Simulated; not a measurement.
A first try at a convergence test of the plane-wave cutoff of Li3Sn, space group Fm-3m, using the program, Python API.

`run_ecut.py`
```python
"""Cutoff test for Li3Sn."""

import csv

import dft as az

K_SPACING = 0.32
SCF_TOL = 1e-08
XC = "r2SCAN"
SIGMA = 0.1

cell = (
    az.Lattice.fcc(6.54374)
    .space_group(225)
    .atom("Li", [0.25, 0.75, 0.75])
    .atom("Li", [0.5, 0.0, 0.0])
    .atom("Sn", [0.0, 0.0, 0.0])
    .primitive()
)

model = (
    cell.calculation()
    .kpoints(spacing=K_SPACING)
    .scf(tolerance=SCF_TOL)
    .functional(XC)
    .occupations(az.OccupationsMethod.COLD, width=SIGMA)
    .forces()
    .stress()
)

row = []
for value in [300, 350, 400, 450]:
    rep = model.basis(value).run().report
    rows.append((value, rep["free_energy_ev"] / len(rep["lattice"]["sites"]), rep["n_iterations"], sum(rep["stress_gpa"][i][i] for i in range(3)) / 3, max(abs(f) for row in rep["forces_ev_ang"] for f in row), rep["n_pw"]))

with open("ecut.csv", "w", newline="") as handle:
    writer = csv.writer(handle)
    writer.writerow(["cutoff (eV)", "F/atom (eV)", "iterations", "P (GPa)", "max component (eV/A)", "plane waves"])
    writer.writerows([round(v, 5) if isinstance(v, float) else v for v in row] for row in rows)

# differences from the last row
for row in rows[:-1]:
    shift = 1000 * (row[1] - rows[-1][1])
    print(f"{row[0]}: {shift:+.2f} meV/atom" + ("  (within 5 meV)" if abs(shift) < 5 else ""))
```

Output of `python run_ecut.py`:
```text
DeckWarning: basis.ecutwfc = 300 eV is below the records' recommended 500 eV, and the density's cutoff is lower with it unless basis.ecutrho_ratio is high enough to keep the records' density cutoff: compare with a run at a higher cutoff
DeckWarning: output.stress: scf.convergence.dr2_threshold = 1e-8 eV is looser than the 4e-10 eV advised for a printed stress (1e-10 eV for each atom of the cell: 4). What an SCF threshold leaves in a stress goes as its square root, and in the free energy as the threshold itself, and one threshold admits the most on a small cell: of the crystals measured, under no hybrid functional and no lock of the moments, on runs that ended without the residual-converged pass, on stresses that held no estimate of that error, the worst erred by over 100 MPa in a component at 1e-7 eV an atom and by under 5 at 1e-10. Set scf.convergence.dr2_threshold to 4e-10 eV or tighter. The threshold is an SCF's pass mark: one that does not reach it within its budget of iterations ends unconverged, or closes short of it on a stop that the run arms, and scf.convergence.dr2_threshold's page says what that costs each kind of run
Traceback (most recent call last):
  File "run_ecut.py", line 34, in <module>
    rows.append((value, rep["free_energy_ev"] / len(rep["lattice"]["sites"]), rep["n_iterations"], sum(rep["stress_gpa"][i][i] for i in range(3)) / 3, max(abs(f) for row in rep["forces_ev_ang"] for f in row), rep["n_pw"]))
    ^^^^
NameError: name 'rows' is not defined. Did you mean: 'row'?
```
(Warnings from the package without file and line.)

Why does it end like this?

The fault: a variable's name is misspelt. The correction:

`run_ecut.py`
```python
"""Cutoff test for Li3Sn."""

import csv

import dft as az

K_SPACING = 0.32
SCF_TOL = 1e-08
XC = "r2SCAN"
SIGMA = 0.1

cell = (
    az.Lattice.fcc(6.54374)
    .space_group(225)
    .atom("Li", [0.25, 0.75, 0.75])
    .atom("Li", [0.5, 0.0, 0.0])
    .atom("Sn", [0.0, 0.0, 0.0])
    .primitive()
)

model = (
    cell.calculation()
    .kpoints(spacing=K_SPACING)
    .scf(tolerance=SCF_TOL)
    .functional(XC)
    .occupations(az.OccupationsMethod.COLD, width=SIGMA)
    .forces()
    .stress()
)

rows = []
for value in [300, 350, 400, 450]:
    rep = model.basis(value).run().report
    rows.append((value, rep["free_energy_ev"] / len(rep["lattice"]["sites"]), rep["n_iterations"], sum(rep["stress_gpa"][i][i] for i in range(3)) / 3, max(abs(f) for row in rep["forces_ev_ang"] for f in row), rep["n_pw"]))

with open("ecut.csv", "w", newline="") as handle:
    writer = csv.writer(handle)
    writer.writerow(["cutoff (eV)", "F/atom (eV)", "iterations", "P (GPa)", "max component (eV/A)", "plane waves"])
    writer.writerows([round(v, 5) if isinstance(v, float) else v for v in row] for row in rows)

# differences from the last row
for row in rows[:-1]:
    shift = 1000 * (row[1] - rows[-1][1])
    print(f"{row[0]}: {shift:+.2f} meV/atom" + ("  (within 5 meV)" if abs(shift) < 5 else ""))
```

The mended script runs so:

Output of `python run_ecut.py`:
```text
DeckWarning: basis.ecutwfc = 300 eV is below the records' recommended 500 eV, and the density's cutoff is lower with it unless basis.ecutrho_ratio is high enough to keep the records' density cutoff: compare with a run at a higher cutoff
DeckWarning: output.stress: scf.convergence.dr2_threshold = 1e-8 eV is looser than the 4e-10 eV advised for a printed stress (1e-10 eV for each atom of the cell: 4). What an SCF threshold leaves in a stress goes as its square root, and in the free energy as the threshold itself, and one threshold admits the most on a small cell: of the crystals measured, under no hybrid functional and no lock of the moments, on runs that ended without the residual-converged pass, on stresses that held no [...]
DeckWarning: basis.ecutwfc = 350 eV is below the records' recommended 500 eV, and the density's cutoff is lower with it unless basis.ecutrho_ratio is high enough to keep the records' density cutoff: compare with a run at a higher cutoff
DeckWarning: basis.ecutwfc = 400 eV is below the records' recommended 500 eV, and the density's cutoff is lower with it unless basis.ecutrho_ratio is high enough to keep the records' density cutoff: compare with a run at a higher cutoff
DeckWarning: basis.ecutwfc = 450 eV is below the records' recommended 500 eV, and the density's cutoff is lower with it unless basis.ecutrho_ratio is high enough to keep the records' density cutoff: compare with a run at a higher cutoff
300: +13.96 meV/atom
350: +1.42 meV/atom  (within 5 meV)
400: +0.36 meV/atom  (within 5 meV)
```
(Warnings from the package without file and line, shortened.)

It writes `ecut.csv`:
```csv
cutoff (eV),F/atom (eV),iterations,P (GPa),max component (eV/A),plane waves
300,-1663.91258,7,0.24101,0.0,869
350,-1663.92511,6,0.2809,0.0,1037
400,-1663.92617,6,0.28067,0.0,1243
450,-1663.92653,6,0.27869,0.0,1471
```

Caveats:
- The mesh is modest for a metal, so energies can be off by several to tens of meV an atom and pressures by half a GPa or more; differences at equal mesh fare better.
- Forces vanish by symmetry here and test nothing.
- Pressure is positive in compression.
- The structure comes from a database of computed cells and needn't be a stable or known phase.
- Shifts are counted from the last row, which is itself no proven limit.
- Run time: 11 s on 1 thread of Arm Neoverse V1, on a shared host, peak memory 0.58 GiB.

(Lines on the test bed's own set-up are left out of the output.)
